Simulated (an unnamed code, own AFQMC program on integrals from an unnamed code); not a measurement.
**TiCl (octet): AFQMC on the coupled-cluster ladder, def2-SVP**

How near does AFQMC come to the top of the ladder for TiCl (octet)?

The runs use the unnamed code, Gaussian basis, and an in-house AFQMC program on its integrals; all values are calculated; def2-SVP, frozen cores.

The runs, in order: PBE (unrestricted); CCSD(T) on UHF; CCSDT(Q) on UHF; CCSD(T) on UHF; r2SCAN (unrestricted); PBE0 (unrestricted); CCSD(T) on UHF; B3LYP (unrestricted); PBE (unrestricted); r2SCAN (unrestricted); PBE0 (unrestricted); B3LYP (unrestricted); wB97M-V (unrestricted); wB97M-V (unrestricted); B2PLYP (unrestricted); B2PLYP (unrestricted); Phaseless AFQMC, CISD trial on UHF.

17 further runs of the same task are left out: 1 that didn't finish, 16 set aside as unsound or not needed. Runs told in other sessions of the task aren't counted.

## Step 1: What is computed

The geometry is a PBE0/def2-TZVP stationary point (not a proven minimum) of the parent state, kept for this charge and spin.

2 atoms, charge 0, spin multiplicity 8.

Atoms are counted from 1 here; the program's logs count them from 0.

No contacts short enough for the rule that draws bonds.

As a file:

```
atom   x (Å)   y (Å)   z (Å)
 Ti1  0.0000  0.0000  0.0000
 Cl2  0.0000  0.0000  3.2806
```

## Step 2: PBE (unrestricted)

in.yaml

```yaml
crystal:
  periodic: [false, false, false]
  atoms:
    - {symbol: Ti, position_ang: [0.000000, 0.000000, 0.000000]}
    - {symbol: Cl, position_ang: [0.000000, 0.000000, 3.280600]}
basis:
  gaussian: {orbitals: def2-SVP}
magnetization: {spin_polarized: true, initial_magnetization: 7}
hamiltonian: {xc: {name: PBE}}
output: {orbitals: {seedname: orbitals}}
```

The run is started by

```console
$ dft run in.yaml --threads 1 --pin off --events-out ev --progress --plain --max-ram 5120MiB --backend cpu
```

Log:

```text
Functional definition: PBE
  name "PBE"
  cite "Perdew, Burke & Ernzerhof, Phys. Rev. Lett. 77, 3865 (1996) doi:10.1103/PhysRevLett.77.3865"
  parent pbe
  parameter kappa = 0.804
  parameter beta = 0.06672455060314922
  exchange = pbe_x(kappa = kappa, mu = beta*pi^2/3)
  correlation = pbe_c(beta = beta)
575 factors; their error is unknown
mean field evaluation 1: about -35565.3117 eV, gradient 6.9e1 eV
mean field evaluation 2: about -35113.4993 eV, gradient 2.3e2 eV
mean field evaluation 4: about -35567.8546 eV, gradient 6.2e1 eV
mean field evaluation 8: about -35592.7547 eV, gradient 3.5e1 eV
mean field evaluation 16: about -35602.3906 eV, gradient 4.4e-3 eV
mean field evaluation 32: about -35602.6208 eV, gradient 1.7e-5 eV
mean field evaluation 64: about -35600.3016 eV, gradient 1.1e1 eV
mean field evaluation 96: about -35600.3016 eV, gradient 1.1e1 eV
mean field evaluation 128: about -35602.4856 eV, gradient 1.8e-3 eV
mean field evaluation 160: about -35602.4986 eV, gradient 2.6e-1 eV
mean field evaluation 192: about -35602.4088 eV, gradient 4.6e-1 eV
mean field evaluation 224: about -35602.6362 eV, gradient 7.6e-1 eV
mean field evaluation 256: about -35602.5465 eV, gradient 1.7e0 eV
mean field evaluation 288: about -35602.6202 eV, gradient 1.8e-1 eV
mean field evaluation 320: about -35602.4855 eV, gradient 4.2e-1 eV
mean field -35602.62084325 eV, -1308.3721836662 hartree, gradient 2.0e-6 eV, S^2 15.752312; 21 other end points of the search recorded, 0 dependent functions left out
reference -35602.62088707 eV, -1308.3721852768 hartree; 23, 16 occupied and 26, 33 virtual orbitals, 575 factors
Total energy: -35602.62088707 eV, -1308.3721852768 hartree
```

Wall time 38 s (1 thread of AMD EPYC 7R13 (Zen 3), shared host); peak memory 1.6 GiB.

From the report: ⟨S²⟩ of the determinant 15.752 (pure octet: 15.75).

## Step 3: CCSD(T) on UHF

in.yaml: that of step 2 with these lines changed.

```diff
@@ -8,3 +8,2 @@
 magnetization: {spin_polarized: true, initial_magnetization: 7}
-hamiltonian: {xc: {name: PBE}}
-output: {orbitals: {seedname: orbitals}}
+correlation: {method: ccsd_t, electrons: outside_noble_gas, hamiltonian_folder: ham}
```

The run is started by

```console
$ dft run in.yaml --threads 1 --pin off --events-out ev --progress --plain --max-ram 15360MiB --backend cuda --devices 0, --max-vram 18GiB
```

Log (excerpt; [...] marks lines left out):

```text
Functional definition: HF
  name "HF"
  cite "Fock, Z. Phys. 61, 126 (1930) doi:10.1007/BF01340294"
  parent pbe
[...]
515 factors; integrals over basis functions are off by at most 2.1e-4 eV
[...]
a density is far from that of the atoms, so the factors are made again for it
539 factors; integrals over basis functions are off by at most 1.6e-4 eV
[...]
mean field -35570.17629551 eV, -1307.1798685287 hartree, gradient 7.2e-6 eV, S^2 15.758434; 49 other end points of the search recorded, 0 dependent functions left out
determinant -35570.17629551 eV, -1307.1798685287 hartree, with singles and doubles -35574.03284983 eV, -1307.3215942858 hartree
determinant -35570.17628326 eV, -1307.1798680784 hartree, with singles and doubles -35574.03280805 eV, -1307.3215927503 hartree
[...]
determinant -35569.82049234 eV, -1307.1667930031 hartree, with singles and doubles -35573.55806978 eV, -1307.3041464406 hartree
determinant -35569.80165483 eV, -1307.1661007376 hartree, with singles and doubles -35573.66658294 eV, -1307.3081342260 hartree
determinant -35569.64884270 eV, -1307.1604849954 hartree, with singles and doubles -35573.62001281 eV, -1307.3064228052 hartree
determinant -35569.62334481 eV, -1307.1595479653 hartree, with singles and doubles -35573.64302076 eV, -1307.3072683315 hartree
[...]
14 core orbitals not correlated: weight in the atoms' cores, before any rotation towards them, 0.999 or more for the frozen orbitals, at most 0.000 for the correlated occupied ones
reference -35570.17627101 eV, -1307.1798676284 hartree; 9, 2 occupied and 26, 33 virtual orbitals, 539 factors
second order -3.10972823 eV of doubles, -0.00000000 eV of singles
cycle   1  -3.86360386 eV  change    9.1e-7 eV  update   6.5e-6
perturbative correction -0.04332039 eV, -0.0015919950 hartree
Total energy: -35574.08319527 eV, -1307.3234444464 hartree
```

Wall time 38 s (1 × NVIDIA H100 80GB HBM3 with 1 thread of AMD EPYC 7R13 (Zen 3), shared host); peak host memory 1.6 GiB.

From the report: ⟨S²⟩ of the determinant 15.758 (pure octet: 15.75); correlation -3.9069 eV; T1 0.035; largest double amplitude 0.05.

This run also writes the integrals to the folder ham.

## Step 4: CCSDT(Q) on UHF

in.yaml: that of step 3 with these lines changed.

```diff
@@ -8,2 +8,2 @@
 magnetization: {spin_polarized: true, initial_magnetization: 7}
-correlation: {method: ccsd_t, electrons: outside_noble_gas, hamiltonian_folder: ham}
+correlation: {method: ccsdt_q, electrons: outside_noble_gas}
```

Launched as before.

Log (excerpt; [...] marks lines left out):

```text
Functional definition: HF
  name "HF"
  cite "Fock, Z. Phys. 61, 126 (1930) doi:10.1007/BF01340294"
  parent pbe
[...]
843 factors; integrals over basis functions are off by at most 1.1e-7 eV
[...]
mean field -35570.17651032 eV, -1307.1798764227 hartree, gradient 2.5e-10 eV, S^2 15.758433; 50 other end points of the search recorded, 0 dependent functions left out
determinant -35570.17651032 eV, -1307.1798764227 hartree, with singles and doubles -35574.03304219 eV, -1307.3216013548 hartree
determinant -35570.17649807 eV, -1307.1798759726 hartree, with singles and doubles -35574.03299969 eV, -1307.3215997929 hartree
determinant -35570.17648583 eV, -1307.1798755226 hartree, with singles and doubles -35574.03295691 eV, -1307.3215982207 hartree
determinant -35570.07583082 eV, -1307.1761765193 hartree, with singles and doubles -35573.91788501 eV, -1307.3173694067 hartree
[...]
determinant -35569.80188871 eV, -1307.1661093325 hartree, with singles and doubles -35573.66677901 eV, -1307.3081414311 hartree
determinant -35569.64894905 eV, -1307.1604889036 hartree, with singles and doubles -35573.62008890 eV, -1307.3064256015 hartree
determinant -35569.62356221 eV, -1307.1595559544 hartree, with singles and doubles -35573.64321052 eV, -1307.3072753053 hartree
[...]
14 core orbitals not correlated: weight in the atoms' cores, before any rotation towards them, 0.999 or more for the frozen orbitals, at most 0.000 for the correlated occupied ones
reference -35570.17648583 eV, -1307.1798755226 hartree; 9, 2 occupied and 26, 33 virtual orbitals, 843 factors
second order -3.10971145 eV of doubles, -0.00000000 eV of singles
cycle   1  -3.65140779 eV  change   -5.4e-1 eV  update   5.2e-2
[...]
cycle  44  -3.92978613 eV  change    1.9e-7 eV  update   1.3e-6
perturbative correction -0.00377821 eV, -0.0001388465 hartree
Total energy: -35574.11005016 eV, -1307.3244313456 hartree
```

Run time: 17 s. Hardware: 1 × NVIDIA H100 80GB HBM3 with 1 thread of AMD EPYC 7R13 (Zen 3), shared host; peak host memory 1.6 GiB.

From the report: ⟨S²⟩ of the determinant 15.758 (pure octet: 15.75); correlation -3.9336 eV; T1 0.036; largest double amplitude 0.07.

## Step 5: CCSD(T) on UHF

in.yaml

```yaml
crystal:
  periodic: [false, false, false]
  atoms:
    - {symbol: Ti, position_ang: [0.000000, 0.000000, 0.000000]}
    - {symbol: Cl, position_ang: [0.000000, 0.000000, 3.280600]}
basis:
  gaussian: {orbitals: def2-TZVPP}
magnetization: {spin_polarized: true, initial_magnetization: 7}
correlation: {method: ccsd_t, electrons: outside_noble_gas}
```

Same command.

Log (excerpt; [...] marks lines left out):

```text
Functional definition: HF
  name "HF"
  cite "Fock, Z. Phys. 61, 126 (1930) doi:10.1007/BF01340294"
  parent pbe
[...]
678 factors; integrals over basis functions are off by at most 1.0e-3 eV
[...]
mean field -35579.69998770 eV, -1307.5298577613 hartree, gradient 2.6e-6 eV, S^2 15.763447; 85 other end points of the search recorded, 0 dependent functions left out
determinant -35579.69998770 eV, -1307.5298577613 hartree, with singles and doubles -35584.99311927 eV, -1307.7243767584 hartree
determinant -35579.69990985 eV, -1307.5298549003 hartree, with singles and doubles -35584.98867216 eV, -1307.7242133301 hartree
determinant -35579.69977218 eV, -1307.5298498411 hartree, with singles and doubles -35584.99098262 eV, -1307.7242982379 hartree
determinant -35579.68208143 eV, -1307.5291997180 hartree, with singles and doubles -35584.96118965 eV, -1307.7232033666 hartree
[...]
determinant -35579.11592895 eV, -1307.5083939979 hartree, with singles and doubles -35584.78394325 eV, -1307.7166896817 hartree
determinant -35579.08479071 eV, -1307.5072496887 hartree, with singles and doubles -35584.75698137 eV, -1307.7156988508 hartree
determinant -35579.02702644 eV, -1307.5051268908 hartree, with singles and doubles -35584.71020159 eV, -1307.7139797254 hartree
determinant -35578.93322980 eV, -1307.5016799279 hartree, with singles and doubles -35584.67677636 eV, -1307.7127513711 hartree
14 core orbitals not correlated: weight in the atoms' cores, before any rotation towards them, 0.999 or more for the frozen orbitals, at most 0.000 for the correlated occupied ones
reference -35579.56372784 eV, -1307.5248503037 hartree; 9, 2 occupied and 83, 90 virtual orbitals, 678 factors
second order -4.55415367 eV of doubles, -0.00000000 eV of singles
cycle   1  -5.57260824 eV  change   -2.3e-6 eV  update   7.0e-6
perturbative correction -0.19311085 eV, -0.0070966928 hartree
Total energy: -35585.32944693 eV, -1307.7367365719 hartree
```

It took 55 s on 1 × NVIDIA H100 80GB HBM3 with 1 thread of AMD EPYC 7R13 (Zen 3), shared host; peak host memory 1.6 GiB.

From the report: ⟨S²⟩ of the determinant 15.763 (pure octet: 15.75); correlation -5.7657 eV; T1 0.042; largest double amplitude 0.05.

## Step 6: r2SCAN (unrestricted)

in.yaml: that of step 5 with these lines changed.

```diff
@@ -6,4 +6,4 @@
 basis:
-  gaussian: {orbitals: def2-TZVPP}
+  gaussian: {orbitals: def2-SVP}
 magnetization: {spin_polarized: true, initial_magnetization: 7}
-correlation: {method: ccsd_t, electrons: outside_noble_gas}
+hamiltonian: {xc: {name: r2SCAN}}
```

The run is started by

```console
$ dft run in.yaml --threads 1 --pin off --events-out ev --progress --plain --max-ram 5120MiB --backend cpu
```

Log (excerpt; [...] marks lines left out):

```text
Functional definition: r2SCAN
  name "r2SCAN"
  cite "Furness, Kaplan, Ning, Perdew & Sun, J. Phys. Chem. Lett. 11, 8208 (2020) doi:10.1021/acs.jpclett.0c02405"
  cite "Furness, Kaplan, Ning, Perdew & Sun, J. Phys. Chem. Lett. 11, 9248 (2020) doi:10.1021/acs.jpclett.0c03077"
  parent r2scan
[...]
575 factors; their error is unknown
[...]
mean field -35612.44636456 eV, -1308.7332649145 hartree, gradient 1.5e-6 eV, S^2 15.754689; 24 other end points of the search recorded, 0 dependent functions left out
reference -35612.44639714 eV, -1308.7332661117 hartree; 23, 16 occupied and 26, 33 virtual orbitals, 575 factors
Total energy: -35612.44639714 eV, -1308.7332661117 hartree
```

Wall time 1.8 min (1 thread of AMD EPYC 7R13 (Zen 3), shared host); peak memory 1.6 GiB.

From the report: ⟨S²⟩ of the determinant 15.755 (pure octet: 15.75).

## Step 7: PBE0 (unrestricted)

in.yaml: that of step 6 with these lines changed.

```diff
@@ -8,2 +8,3 @@
 magnetization: {spin_polarized: true, initial_magnetization: 7}
-hamiltonian: {xc: {name: r2SCAN}}
+hamiltonian: {xc: {name: PBE0}}
+output: {orbitals: {seedname: orbitals}}
```

Launched as before.

Log (excerpt; [...] marks lines left out):

```text
Functional definition: PBE0
  name "PBE0"
  cite "Adamo & Barone, J. Chem. Phys. 110, 6158 (1999) doi:10.1063/1.478522"
  cite "Perdew, Burke & Ernzerhof, Phys. Rev. Lett. 77, 3865 (1996) doi:10.1103/PhysRevLett.77.3865"
  parent pbe
[...]
515 factors; integrals over basis functions are off by at most 2.1e-4 eV
[...]
a density is far from that of the atoms, so the factors are made again for it
538 factors; integrals over basis functions are off by at most 1.6e-4 eV
mean field -35604.60655394 eV, -1308.4451571882 hartree, gradient 4.6e-6 eV, S^2 15.753275; 0 other end points of the search recorded, 0 dependent functions left out
reference -35604.60658764 eV, -1308.4451584265 hartree; 23, 16 occupied and 26, 33 virtual orbitals, 538 factors
Total energy: -35604.60658764 eV, -1308.4451584265 hartree
```

It took 44 s on 1 thread of AMD EPYC 7R13 (Zen 3), shared host; peak memory 1.6 GiB.

From the report: ⟨S²⟩ of the determinant 15.753 (pure octet: 15.75).

## Step 8: CCSD(T) on UHF

in.yaml

```yaml
crystal:
  periodic: [false, false, false]
  atoms:
    - {symbol: Ti, position_ang: [0.000000, 0.000000, 0.000000]}
    - {symbol: Cl, position_ang: [0.000000, 0.000000, 3.280600]}
basis:
  gaussian: {orbitals: "def2-QZVPP.json"}
magnetization: {spin_polarized: true, initial_magnetization: 7}
correlation: {method: ccsd_t, electrons: outside_noble_gas}
```

The run is started by

```console
$ dft run in.yaml --threads 1 --pin off --events-out ev --progress --plain --max-ram 15360MiB --backend cuda --devices 0, --max-vram 18GiB
```

Log (excerpt; [...] marks lines left out):

```text
Functional definition: HF
  name "HF"
  cite "Fock, Z. Phys. 61, 126 (1930) doi:10.1007/BF01340294"
  parent pbe
[...]
1029 factors; integrals over basis functions are off by at most 1.2e-3 eV
[...]
mean field -35580.75533221 eV, -1307.5686409566 hartree, gradient 3.7e-6 eV, S^2 15.764308; 94 other end points of the search recorded, 0 dependent functions left out
determinant -35580.75533221 eV, -1307.5686409566 hartree, with singles and doubles -35586.48122515 eV, -1307.7790636408 hartree
determinant -35580.75311061 eV, -1307.5685593141 hartree, with singles and doubles -35586.48422256 eV, -1307.7791737939 hartree
determinant -35580.73075986 eV, -1307.5677379394 hartree, with singles and doubles -35586.53138613 eV, -1307.7809070228 hartree
determinant -35580.72481611 eV, -1307.5675195106 hartree, with singles and doubles -35586.43063455 eV, -1307.7772044707 hartree
[...]
determinant -35580.34981890 eV, -1307.5537386171 hartree, with singles and doubles -35586.36419028 eV, -1307.7747626890 hartree
determinant -35580.25788375 eV, -1307.5503600628 hartree, with singles and doubles -35586.27261153 eV, -1307.7713972320 hartree
determinant -35580.22296895 eV, -1307.5490769676 hartree, with singles and doubles -35586.26215521 eV, -1307.7710129691 hartree
determinant -35580.18533252 eV, -1307.5476938541 hartree, with singles and doubles -35586.21343632 eV, -1307.7692225829 hartree
14 core orbitals not correlated: weight in the atoms' cores, before any rotation towards them, 0.999 or more for the frozen orbitals, at most 0.000 for the correlated occupied ones
reference -35580.60934370 eV, -1307.5632759778 hartree; 9, 2 occupied and 140, 147 virtual orbitals, 1029 factors
second order -5.12295521 eV of doubles, -0.00000000 eV of singles
cycle   1  -6.08561372 eV  change   -5.0e-7 eV  update   8.5e-6
perturbative correction -0.24950000 eV, -0.0091689557 hartree
Total energy: -35586.94445742 eV, -1307.7960871129 hartree
```

It took 1.9 min on 1 × NVIDIA H100 80GB HBM3 with 1 thread of AMD EPYC 7R13 (Zen 3), shared host; peak host memory 1.6 GiB.

From the report: ⟨S²⟩ of the determinant 15.764 (pure octet: 15.75); correlation -6.3351 eV; T1 0.053; largest double amplitude 0.05.

## Step 9: B3LYP (unrestricted)

in.yaml

```yaml
crystal:
  periodic: [false, false, false]
  atoms:
    - {symbol: Ti, position_ang: [0.000000, 0.000000, 0.000000]}
    - {symbol: Cl, position_ang: [0.000000, 0.000000, 3.280600]}
basis:
  gaussian: {orbitals: def2-SVP}
magnetization: {spin_polarized: true, initial_magnetization: 7}
hamiltonian: {xc: {name: B3LYP}}
```

The run is started by

```console
$ dft run in.yaml --threads 1 --pin off --events-out ev --progress --plain --max-ram 5120MiB --backend cpu
```

Log (excerpt; [...] marks lines left out):

```text
Functional definition: B3LYP
  name "B3LYP"
  cite "Stephens, Devlin, Chabalowski & Frisch, J. Phys. Chem. 98, 11623 (1994) doi:10.1021/j100096a001"
  cite "Becke, Phys. Rev. A 38, 3098 (1988) doi:10.1103/PhysRevA.38.3098"
  cite "Lee, Yang & Parr, Phys. Rev. B 37, 785 (1988) doi:10.1103/PhysRevB.37.785"
  cite "Vosko, Wilk & Nusair, Can. J. Phys. 58, 1200 (1980) doi:10.1139/p80-159"
[...]
515 factors; integrals over basis functions are off by at most 2.1e-4 eV
[...]
a density is far from that of the atoms, so the factors are made again for it
538 factors; integrals over basis functions are off by at most 1.6e-4 eV
[...]
mean field -35614.72529128 eV, -1308.8170139265 hartree, gradient 4.6e-6 eV, S^2 15.752596; 0 other end points of the search recorded, 0 dependent functions left out
reference -35614.72549381 eV, -1308.8170213694 hartree; 23, 16 occupied and 26, 33 virtual orbitals, 538 factors
Total energy: -35614.72549381 eV, -1308.8170213694 hartree
```

Run time: 41 s. Hardware: 1 thread of AMD EPYC 7R13 (Zen 3), shared host; peak memory 1.6 GiB.

From the report: ⟨S²⟩ of the determinant 15.753 (pure octet: 15.75).

## Step 10: PBE (unrestricted)

in.yaml: that of step 9 with these lines changed.

```diff
@@ -6,4 +6,5 @@
 basis:
-  gaussian: {orbitals: def2-SVP}
+  gaussian: {orbitals: def2-TZVP}
 magnetization: {spin_polarized: true, initial_magnetization: 7}
-hamiltonian: {xc: {name: B3LYP}}
+hamiltonian: {xc: {name: PBE}}
+output: {orbitals: {seedname: orbitals}}
```

Same command.

Log (excerpt; [...] marks lines left out):

```text
Functional definition: PBE
  name "PBE"
  cite "Perdew, Burke & Ernzerhof, Phys. Rev. Lett. 77, 3865 (1996) doi:10.1103/PhysRevLett.77.3865"
  parent pbe
[...]
669 factors; their error is unknown
[...]
mean field -35612.18294388 eV, -1308.7235843830 hartree, gradient 3.7e-6 eV, S^2 15.753579; 20 other end points of the search recorded, 0 dependent functions left out
reference -35612.18298194 eV, -1308.7235857815 hartree; 23, 16 occupied and 59, 66 virtual orbitals, 669 factors
Total energy: -35612.18298194 eV, -1308.7235857815 hartree
```

It took 36 s on 1 thread of AMD EPYC 7R13 (Zen 3), shared host; peak memory 1.6 GiB.

From the report: ⟨S²⟩ of the determinant 15.754 (pure octet: 15.75).

## Step 11: r2SCAN (unrestricted)

in.yaml: that of step 10 with these lines changed.

```diff
@@ -8,3 +8,2 @@
 magnetization: {spin_polarized: true, initial_magnetization: 7}
-hamiltonian: {xc: {name: PBE}}
-output: {orbitals: {seedname: orbitals}}
+hamiltonian: {xc: {name: r2SCAN}}
```

Same command.

Log (excerpt; [...] marks lines left out):

```text
Functional definition: r2SCAN
  name "r2SCAN"
  cite "Furness, Kaplan, Ning, Perdew & Sun, J. Phys. Chem. Lett. 11, 8208 (2020) doi:10.1021/acs.jpclett.0c02405"
  cite "Furness, Kaplan, Ning, Perdew & Sun, J. Phys. Chem. Lett. 11, 9248 (2020) doi:10.1021/acs.jpclett.0c03077"
  parent r2scan
[...]
669 factors; their error is unknown
[...]
mean field -35621.58434959 eV, -1309.0690796705 hartree, gradient 2.1e-6 eV, S^2 15.757116; 14 other end points of the search recorded, 0 dependent functions left out
reference -35621.58436683 eV, -1309.0690803038 hartree; 23, 16 occupied and 59, 66 virtual orbitals, 669 factors
Total energy: -35621.58436683 eV, -1309.0690803038 hartree
```

Run time: 91 s. Hardware: 1 thread of AMD EPYC 7R13 (Zen 3), shared host; peak memory 1.6 GiB.

From the report: ⟨S²⟩ of the determinant 15.757 (pure octet: 15.75).

## Step 12: PBE0 (unrestricted)

in.yaml: that of step 11 with these lines changed.

```diff
@@ -8,2 +8,3 @@
 magnetization: {spin_polarized: true, initial_magnetization: 7}
-hamiltonian: {xc: {name: r2SCAN}}
+hamiltonian: {xc: {name: PBE0}}
+output: {orbitals: {seedname: orbitals}}
```

The command is unchanged.

Log (excerpt; [...] marks lines left out):

```text
Functional definition: PBE0
  name "PBE0"
  cite "Adamo & Barone, J. Chem. Phys. 110, 6158 (1999) doi:10.1063/1.478522"
  cite "Perdew, Burke & Ernzerhof, Phys. Rev. Lett. 77, 3865 (1996) doi:10.1103/PhysRevLett.77.3865"
  parent pbe
[...]
610 factors; integrals over basis functions are off by at most 6.4e-4 eV
[...]
mean field -35613.53705811 eV, -1308.7733471630 hartree, gradient 4.9e-6 eV, S^2 15.754896; 7 other end points of the search recorded, 0 dependent functions left out
reference -35613.53708672 eV, -1308.7733482143 hartree; 23, 16 occupied and 59, 66 virtual orbitals, 610 factors
Total energy: -35613.53708672 eV, -1308.7733482143 hartree
```

Wall time 25 s (1 thread of AMD EPYC 7R13 (Zen 3), shared host); peak memory 1.6 GiB.

From the report: ⟨S²⟩ of the determinant 15.755 (pure octet: 15.75).

[end of part 1 of 2]
